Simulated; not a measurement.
**Fe3Si (Fm-3m): seeking the equilibrium cell**

Aim: the volume at which the pressure of Fe3Si (Fm-3m) vanishes.

Method: DFT PBE, scalar-relativistic, plane waves, PAW.

3 further runs of the same task are left out: 3 set aside as unsound or not needed.

## 1. Starting point

Symmetry: Fm-3m, No. 225, cubic system. The conventional cell has a = 5.655 Å, b = 5.655 Å, c = 5.655 Å, α = 90.00°, β = 90.00°, γ = 90.00°. Fe (site symmetry m-3m) has 8 Fe at 2.45 Å as nearest neighbours. Fe (site symmetry -43m) has 4 Fe at 2.45 Å and 4 Si at 2.45 Å as nearest neighbours. Si (site symmetry m-3m) has 8 Fe at 2.45 Å as nearest neighbours.

As a file:

```cif
data_structure
_symmetry_space_group_name_H-M 'Fm-3m'
_symmetry_Int_Tables_number 225
_cell_length_a 5.6550
_cell_length_b 5.6550
_cell_length_c 5.6550
_cell_angle_alpha 90.000
_cell_angle_beta 90.000
_cell_angle_gamma 90.000
_cell_volume 180.84
loop_
_atom_site_label
_atom_site_type_symbol
_atom_site_symmetry_multiplicity
_atom_site_Wyckoff_symbol
_atom_site_fract_x
_atom_site_fract_y
_atom_site_fract_z
_atom_site_occupancy
Fe1 Fe 4 b 0.50000 0.00000 0.00000 1
Fe2 Fe 8 c 0.25000 0.75000 0.75000 1
Si1 Si 4 a 0.00000 0.00000 0.00000 1
```

The moments start at Fe 2.50 μB.

## 2. First run, at the start cell

The input, input.yaml:

```yaml
crystal:
  lattice:
    - [0.0, 2.8275, 2.8275]
    - [2.8275, 0.0, 2.8275]
    - [2.8275, 2.8275, 0.0]
  atoms:
    - { symbol: Fe, position: [0.5, 0.5, 0.5], spin: 2.5 }
    - { symbol: Fe, position: [0.25, 0.25, 0.25], spin: 2.5 }
    - { symbol: Fe, position: [0.75, 0.75, 0.75], spin: 2.5 }
    - { symbol: Si, position: [0.0, 0.0, 0.0] }
basis:
  ecutwfc: 420
  ecutrho_ratio: 4
kpoints:
  mp_grid: { grid: [12, 12, 12] }
hamiltonian:
  xc: pbe
scf:
  occupations: { method: gaussian, width: 0.05 }
output:
  forces: true
  stress: true
  eigenvalues: true
  populations: true
magnetization:
  spin_polarized: true
```

The run is started by

```
$ dft run input.yaml --threads 2 --pin off --max-ram 5120MiB --backend cpu --events-out ev --progress --plain --runs-dir out
```

Output, cut to the lines that bear on the results:

```text
Warning: RAYON_NUM_THREADS=2 ignored (pool sized by the plan → 2); use --threads N
[...]
Pseudopotentials: kind: paw
Pseudopotential: Fe, paw, valence charge 16, recommended cutoff 420 eV (normal), Fe.paw
Pseudopotential: Si, paw, valence charge 4, recommended cutoff 420 eV (normal), Si.paw
Functional definition: PBE
[...]
Crystal: 4 atoms, lattice volume = 45.210 Å³
Basis set: ecut = 420 eV, 893 PW (Γ), exchange–correlation on 54×54×54 points (8 copies of the dense FFT grid, shifted against one another)
Bands: 36, of which v1, the nominal top of the filled ones, is band 26 counted from 1 (25 counted from 0)
Symmetry: 48 space group operations
Space group: Fm-3m (ITA 225), of the structure as read, at distance tolerance 3.6e-5 Å
Magnetic group: BNS 225.116 (UNI 1618), of the structure as read, at distance tolerance 3.6e-5 Å
k-points: 72 of 1728
[...]
Starting moments: Σ|m| = 7.5 μB on 3 of 4 sites
[...]
SCF iter   1: F=—  HF=-14077.335023 eV  |F-HF|=—  |Δ(HF+E_count)|=         —  Δρ=1.12e-1 (↑1.12e-1 ↓6.38e-2)  dr2=3.34e0  dr2_m=2.24e0  M=5.232 μB ∫|m|=5.499 μB  β_m=0.30  ethr=3.10e-3  ⟨swp⟩=5.5  Hψ=18424  notcnv=0  defer=5
[...]
spin=Collinear: Kerker preconditioning applied to the charge; magnetization (m = ρ↑ − ρ↓) channel mixes plain (no charge-response kernel on spin).
[...]
SCF iter  13: F=-14078.507172 eV  HF=-14078.507172 eV  |F-HF|=8.84e-8  |Δ(HF+E_count)|=   4.02e-9  Δρ=9.34e-6 (↑5.35e-6 ↓9.34e-6)  dr2=9.30e-8  dr2_m=2.02e-9  M=5.110 μB ∫|m|=5.575 μB  ethr=1.11e-10  ⟨swp⟩=6.8  Hψ=20073  notcnv=0
[...]
SCF converged after 13 iterations
Magnetization: 5.1098 μB (28.5549 up, 23.4451 down)
Absolute magnetization: 5.5754 μB (∫|ρ↑−ρ↓|, with the PAW one-centre terms)
Spin contamination: 0.0896 ħ² per cell (⟨S²⟩ above its minimum at these occupations)
Per-site moments (μB) at R_I (Å): [(2.5604756692957524, 1.0100833170452064), (1.36410922110475, 1.0100833170452064), (1.36410922110475, 1.0100833170452064), (-0.06640053469119689, 1.0100833170452064)]
Free energy (F): -14078.507172 eV
[...]
E sigma→0 (E₀):  -14078.505413 eV
Entropy (-TS):   -0.003518 eV (-0.879 meV/atom)
Fermi energy:    17.619914 eV
[...]
--- Forces (eV/Å), atoms counted from 1 ---
  atom   1  Fe     0.00000000    -0.00000000     0.00000000
  atom   2  Fe     0.00000000    -0.00000000     0.00000000
  atom   3  Fe    -0.00000000    -0.00000000    -0.00000000
  atom   4  Si    -0.00000000     0.00000000    -0.00000000
[...]
--- Stress (GPa, compression-positive) ---
       -5.866496       0.000000      -0.000000
       -0.000000      -5.866496       0.000000
       -0.000000       0.000000      -5.866496
  P = ⅓ Tr σ = -5.8665 GPa (-58.665 kbar)
--- Band table (eV; the first three rows and the last of 144) ---
[...]
--- Löwdin populations: 4 sites ---
  site symbol       q [e]    m [muB]
     0     Fe     15.5133     2.6140
     1     Fe     15.7286     1.3943
     2     Fe     15.7286     1.3943
     3     Si      4.4113    -0.1708
  spilling = 0.011885 (of n_electrons = 52.000000)
```

Wall time 13 s (2 threads of Arm Neoverse V2, shared host); peak memory 0.5 GiB.

Read off: volume 11.303 Å³/atom, pressure -5.87 GPa, metallic, moments in the atoms' spheres Fe 2.56, 1.36; Si -0.07 μB.

## 3. Next volume, run 2

The input, input.yaml:

```yaml
crystal:
  lattice:
    - [0.0, 2.7901475855, 2.7901475855]
    - [2.7901475855, 0.0, 2.7901475855]
    - [2.7901475855, 2.7901475855, 0.0]
  atoms:
    - { symbol: Fe, position: [0.5, 0.5, 0.5], spin: 2.82 }
    - { symbol: Fe, position: [0.25, 0.25, 0.25], spin: 1.5 }
    - { symbol: Fe, position: [0.75, 0.75, 0.75], spin: 1.5 }
    - { symbol: Si, position: [0.0, 0.0, 0.0] }
basis:
  ecutwfc: 420
  ecutrho_ratio: 4
kpoints:
  mp_grid: { grid: [12, 12, 12] }
hamiltonian:
  xc: pbe
scf:
  occupations: { method: gaussian, width: 0.05 }
output:
  forces: true
  stress: true
  eigenvalues: true
  populations: true
magnetization:
  spin_polarized: true
```

The run is started by

```
$ dft run input.yaml --threads 2 --pin off --max-ram 5120MiB --backend cpu --events-out ev --progress --plain --runs-dir out
```

Output:

```text
Warning: RAYON_NUM_THREADS=2 ignored (pool sized by the plan → 2); use --threads N
Engine: dft, aarch64-unknown-linux-gnu
[... 4 set-up lines as earlier in the session ...]
  parameter kappa = 0.804
  parameter beta = 0.06672455060314922
  exchange = pbe_x(kappa = kappa, mu = beta*pi^2/3)
  correlation = pbe_c(beta = beta)
Crystal: 4 atoms, lattice volume = 43.442 Å³
Basis set: ecut = 420 eV, 869 PW (Γ), exchange–correlation on 54×54×54 points (8 copies of the dense FFT grid, shifted against one another)
Bands: 35, of which v1, the nominal top of the filled ones, is band 26 counted from 1 (25 counted from 0)
[... 1 set-up line as earlier in the session ...]
Space group: Fm-3m (ITA 225), of the structure as read, at distance tolerance 3.5e-5 Å
Magnetic group: BNS 225.116 (UNI 1618), of the structure as read, at distance tolerance 3.5e-5 Å
k-points: 72 of 1728
Non-local potential: Fe, projectors of the file, l = 0: 3, l = 1: 2, l = 2: 3, l = 3: 1
Non-local potential: Si, projectors of the file, l = 0: 2, l = 1: 2, l = 2: 2
PAW form: soft (Blöchl's): semilocal exchange-correlation on the pseudo side does not see the compensation charge
PAW one-centre angular grid: Fe, 590 points (default); XC on 64 Gauss nodes
PAW one-centre angular grid: Si, 110 points (default); XC on 64 Gauss nodes
Initial density: superposition of atomic densities (chi_scale 0.1, normalization cell)
Starting moments: Σ|m| = 5.82 μB on 3 of 4 sites
Initial wavefunctions: pseudopotential atomic-orbital guess
Functional: x = pbe(κ = 0.804, μ = 0.2195149727645171), c = pbe(β = 0.06672455060314922)
SCF iter   1: F=—  HF=-14077.003828 eV  |F-HF|=—  |Δ(HF+E_count)|=         —  Δρ=8.95e-2 (↑8.95e-2 ↓5.12e-2)  dr2=3.85e0  dr2_m=7.18e-1  M=4.260 μB ∫|m|=4.416 μB  β_m=0.30  ethr=3.10e-3  ⟨swp⟩=5.6  Hψ=17868  notcnv=0
Mixer restart at iter 1: flushing history
preconditioner: auto → Kerker (q_TF=auto, 2.811 Å⁻¹)  [metal: Δε(μ)=0.002 eV  Ē_g=6.972 eV  σ=0.050 eV  W_gap=0.03  n_scr=14 (ndim 8)  ℏωp=29.8 eV  f_vac=0.000  D(μ)=5.33/eV (n_scr^D=64)]
spin=Collinear: Kerker preconditioning applied to the charge; magnetization (m = ρ↑ − ρ↓) channel mixes plain (no charge-response kernel on spin).
SCF iter   2: F=—  HF=-14075.770233 eV  |F-HF|=—  |Δ(HF+E_count)|=    1.23e0  Δρ=3.24e-2 (↑1.23e-2 ↓3.24e-2)  dr2=3.72e-1  dr2_m=1.13e-1  M=4.980 μB ∫|m|=5.213 μB  β_m=0.33  ethr=3.10e-3  ⟨swp⟩=2.4  Hψ=8723  notcnv=0  defer=345
SCF iter   3: F=—  HF=-14076.841990 eV  |F-HF|=—  |Δ(HF+E_count)|=    1.07e0  Δρ=1.96e-2 (↑1.65e-2 ↓1.96e-2)  dr2=1.98e-1  dr2_m=8.43e-2  M=5.047 μB ∫|m|=5.333 μB  β_m=0.66  ethr=7.16e-4  ⟨swp⟩=2.0  Hψ=5987  notcnv=0  defer=345
SCF iter   4: F=—  HF=-14078.255464 eV  |F-HF|=—  |Δ(HF+E_count)|=    1.41e0  Δρ=1.68e-2 (↑1.68e-2 ↓7.82e-3)  dr2=1.75e-1  dr2_m=3.79e-2  M=4.998 μB ∫|m|=5.356 μB  β_m=0.83  ethr=3.80e-4  ⟨swp⟩=3.0  Hψ=8952  notcnv=0  defer=343
SCF iter   5: F=—  HF=-14078.540384 eV  |F-HF|=—  |Δ(HF+E_count)|=   2.85e-1  Δρ=1.27e-2 (↑1.27e-2 ↓9.86e-3)  dr2=9.94e-2  dr2_m=2.09e-2  M=4.989 μB ∫|m|=5.385 μB  β_m=0.64  ethr=3.36e-4  ⟨swp⟩=3.0  Hψ=9842  notcnv=0  defer=349
SCF iter   6: F=—  HF=-14078.526460 eV  |F-HF|=—  |Δ(HF+E_count)|=         —  Δρ=4.70e-3 (↑4.70e-3 ↓4.03e-3)  dr2=4.38e-3  dr2_m=6.94e-3  M=4.945 μB ∫|m|=5.354 μB  β_m=0.64  ethr=1.91e-4  ⟨swp⟩=2.7  Hψ=9320  notcnv=0  defer=351
Mixer restart at iter 6: flushing history
SCF iter   7: F=—  HF=-14078.525964 eV  |F-HF|=—  |Δ(HF+E_count)|=   4.96e-4  Δρ=3.34e-3 (↑9.82e-4 ↓3.34e-3)  dr2=3.01e-3  dr2_m=1.14e-3  M=4.947 μB ∫|m|=5.358 μB  β_m=0.81  ethr=8.42e-6  ⟨swp⟩=2.0  Hψ=7627  notcnv=0  defer=351
SCF iter   8: F=—  HF=-14078.527349 eV  |F-HF|=—  |Δ(HF+E_count)|=   1.38e-3  Δρ=1.89e-3 (↑1.89e-3 ↓5.53e-4)  dr2=6.80e-4  dr2_m=5.20e-4  M=4.959 μB ∫|m|=5.375 μB  β_m=0.84  ethr=5.78e-6  ⟨swp⟩=2.0  Hψ=9093  notcnv=0  defer=354
SCF iter   9: F=—  HF=-14078.526978 eV  |F-HF|=—  |Δ(HF+E_count)|=   3.71e-4  Δρ=3.61e-4 (↑3.38e-4 ↓3.61e-4)  dr2=1.35e-4  dr2_m=1.43e-5  M=4.963 μB ∫|m|=5.380 μB  β_m=0.79  ethr=1.31e-6  ⟨swp⟩=2.0  Hψ=9062  notcnv=0  defer=351
SCF iter  10: F=—  HF=-14078.526958 eV  |F-HF|=—  |Δ(HF+E_count)|=   1.97e-5  Δρ=2.49e-4 (↑2.49e-4 ↓2.18e-4)  dr2=7.28e-5  dr2_m=3.03e-7  M=4.962 μB ∫|m|=5.380 μB  β_m=0.72  ethr=2.59e-7  ⟨swp⟩=2.0  Hψ=8046  notcnv=0  defer=353
SCF iter  11: F=—  HF=-14078.526953 eV  |F-HF|=—  |Δ(HF+E_count)|=   5.08e-6  Δρ=1.70e-4 (↑1.70e-4 ↓1.46e-4)  dr2=3.02e-5  dr2_m=1.78e-7  M=4.962 μB ∫|m|=5.381 μB  β_m=0.86  ethr=1.40e-7  ⟨swp⟩=2.1  Hψ=6377  notcnv=0  defer=353
SCF iter  12: F=—  HF=-14078.526951 eV  |F-HF|=—  |Δ(HF+E_count)|=   1.67e-6  Δρ=3.24e-5 (↑3.24e-5 ↓1.38e-5)  dr2=5.91e-7  dr2_m=7.48e-8  M=4.962 μB ∫|m|=5.381 μB  β_m=0.81  ethr=5.80e-8  ⟨swp⟩=2.0  Hψ=6127  notcnv=0  defer=352
SCF iter  13: F=—  HF=-14078.526951 eV  |F-HF|=—  |Δ(HF+E_count)|=   9.79e-8  Δρ=2.09e-5 (↑1.06e-5 ↓2.09e-5)  dr2=2.43e-7  dr2_m=4.33e-8  M=4.963 μB ∫|m|=5.381 μB  β_m=0.90  ethr=1.14e-9  ⟨swp⟩=2.3  Hψ=7541  notcnv=0  defer=351
SCF iter  14: F=—  HF=-14078.526951 eV  |F-HF|=—  |Δ(HF+E_count)|=   2.71e-8  Δρ=8.07e-6 (↑5.21e-6 ↓8.07e-6)  dr2=2.03e-8  dr2_m=1.30e-8  M=4.963 μB ∫|m|=5.381 μB  β_m=0.95  ethr=4.68e-10  ⟨swp⟩=1.9  Hψ=6124  notcnv=0  defer=351
SCF iter  15: F=-14078.526951 eV  HF=-14078.526951 eV  |F-HF|=1.42e-8  |Δ(HF+E_count)|=  2.66e-10  Δρ=4.24e-6 (↑1.50e-6 ↓4.24e-6)  dr2=1.46e-8  dr2_m=7.89e-10  M=4.963 μB ∫|m|=5.381 μB  ethr=3.90e-11  ⟨swp⟩=7.0  Hψ=18833  notcnv=0
SCF 1 converged in 15 iterations: F = -14078.526951 eV  dr2 = 1.46e-8
SCF converged after 15 iterations
Magnetization: 4.9626 μB (28.4813 up, 23.5187 down)
Absolute magnetization: 5.3818 μB (∫|ρ↑−ρ↓|, with the PAW one-centre terms)
Spin contamination: 0.0814 ħ² per cell (⟨S²⟩ above its minimum at these occupations)
Per-site moments (μB) at R_I (Å): [(2.513591915797643, 0.996739709357211), (1.3003688613145563, 0.996739709357211), (1.3003688613145559, 0.9967397093572108), (-0.058202447654918145, 0.9967397093572108)]
Free energy (F): -14078.526951 eV
Harris-Foulkes:  -14078.526951 eV  (|F-HF|=1.42e-8)
Internal energy: -14078.523942 eV  (E = F + TS)
E sigma→0 (E₀):  -14078.525447 eV
Entropy (-TS):   -0.003009 eV (-0.752 meV/atom)
Fermi energy:    18.450151 eV
--- Per-component energies (eV) ---
  E_band       = -598.723190
  E_kinetic    = 1107.084458
  E_local      = -6975.287680  (includes V_loc(G=0)·N_el)
  E_nonlocal   = 676.296961
  E_hartree    = 2999.920246
  E_xc         = -413.765766
  E_vxc        = -508.900082  (∫ρ·V_xc dr)
  E_paw        = -4610.804635  (= ΣΔE_a)
  E_vpaw       = -897.756669  (= ΣTr[D̂ρ^β])
  E_aug_tail   = 0.002413  (compensation charges beyond the density's cutoff)
  E_ewald      = -6861.969940
  E_smearing   = -0.003009  (= −TS)
  E_closure    = -0.000000  (closes the sum)
  Σ components = -14078.526951   (vs F -14078.526951, Δ=0.00e0)
--- Forces (eV/Å), atoms counted from 1 ---
  atom   1  Fe     0.00000000    -0.00000000    -0.00000000
  atom   2  Fe     0.00000000     0.00000000     0.00000000
  atom   3  Fe    -0.00000000     0.00000000     0.00000000
  atom   4  Si    -0.00000000     0.00000000     0.00000000
  max |Σ_I F_I| component: 2.78e-17 eV/Å
--- Stress (GPa, compression-positive) ---
        2.631510      -0.000000       0.000000
        0.000000       2.631510       0.000000
       -0.000000       0.000000       2.631510
  P = ⅓ Tr σ = 2.6315 GPa (26.315 kbar)
--- Band table (eV; the first three rows and the last of 144) ---
  k-point 0 ↑: bands = ["-70.1795", "-68.9330", "-68.9151", "-36.2430", "-36.2430", "-36.2430", "-35.0436", "-35.0436", "-35.0436", "-34.9649", "-34.9649", "-34.9649", "6.7767", "13.7850", "13.7850", "14.0653", "14.0653", "14.0653", "15.1788", "15.1788", "15.1788", "17.2362", "17.2362", "17.8147", "17.8147", "17.8147", "18.2279", "18.2279", "22.3057", "22.7777", "22.7777", "22.7777", "23.9807", "23.9807", "23.9807"]
  k-point 1 ↑: bands = ["-70.1793", "-68.9328", "-68.9154", "-36.2434", "-36.2434", "-36.2430", "-35.0421", "-35.0421", "-35.0411", "-34.9677", "-34.9660", "-34.9660", "6.8754", "13.6826", "13.6826", "13.9630", "14.2411", "14.2411", "15.1558", "15.1721", "15.1721", "17.2243", "17.2243", "17.6975", "17.7368", "17.7368", "18.2321", "18.2321", "21.8909", "22.6768", "22.6768", "22.8683", "24.0237", "24.0794", "24.0794"]
  k-point 2 ↑: bands = ["-70.1789", "-68.9321", "-68.9164", "-36.2444", "-36.2444", "-36.2431", "-35.0379", "-35.0379", "-35.0344", "-34.9753", "-34.9692", "-34.9692", "7.1658", "13.5714", "13.5714", "13.6668", "14.5550", "14.5550", "15.0589", "15.1632", "15.1632", "17.1847", "17.1847", "17.4489", "17.5560", "17.5560", "18.2087", "18.2087", "21.0445", "22.4894", "22.4894", "22.6518", "24.1442", "24.1442", "24.6586"]
  k-point 71 ↓: bands = ["-67.3871", "-67.3871", "-67.2021", "-33.6685", "-33.5842", "-33.5842", "-33.5616", "-33.4651", "-33.4649", "-33.2590", "-33.2590", "-33.2226", "9.8097", "12.9655", "12.9655", "14.0311", "15.5944", "16.5620", "16.5620", "16.7911", "17.4060", "17.4060", "17.7212", "18.3012", "19.3007", "19.3007", "19.4313", "19.4867", "20.1511", "20.1793", "20.1793", "25.3223", "26.2038", "26.6807", "26.6807"]
--- Löwdin populations: 4 sites ---
  site symbol       q [e]    m [muB]
     0     Fe     15.5144     2.5699
     1     Fe     15.7446     1.3310
     2     Fe     15.7446     1.3310
     3     Si      4.3813    -0.1558
  spilling = 0.011830 (of n_electrons = 52.000000)
```

Wall time 14 s (2 threads of Arm Neoverse V2, shared host); peak memory 0.52 GiB.

This gives: volume 10.861 Å³/atom, pressure 2.63 GPa, no gap, moments in the atoms' spheres Fe 2.51, 1.30; Si -0.06 μB.

[end of part 1 of 2]
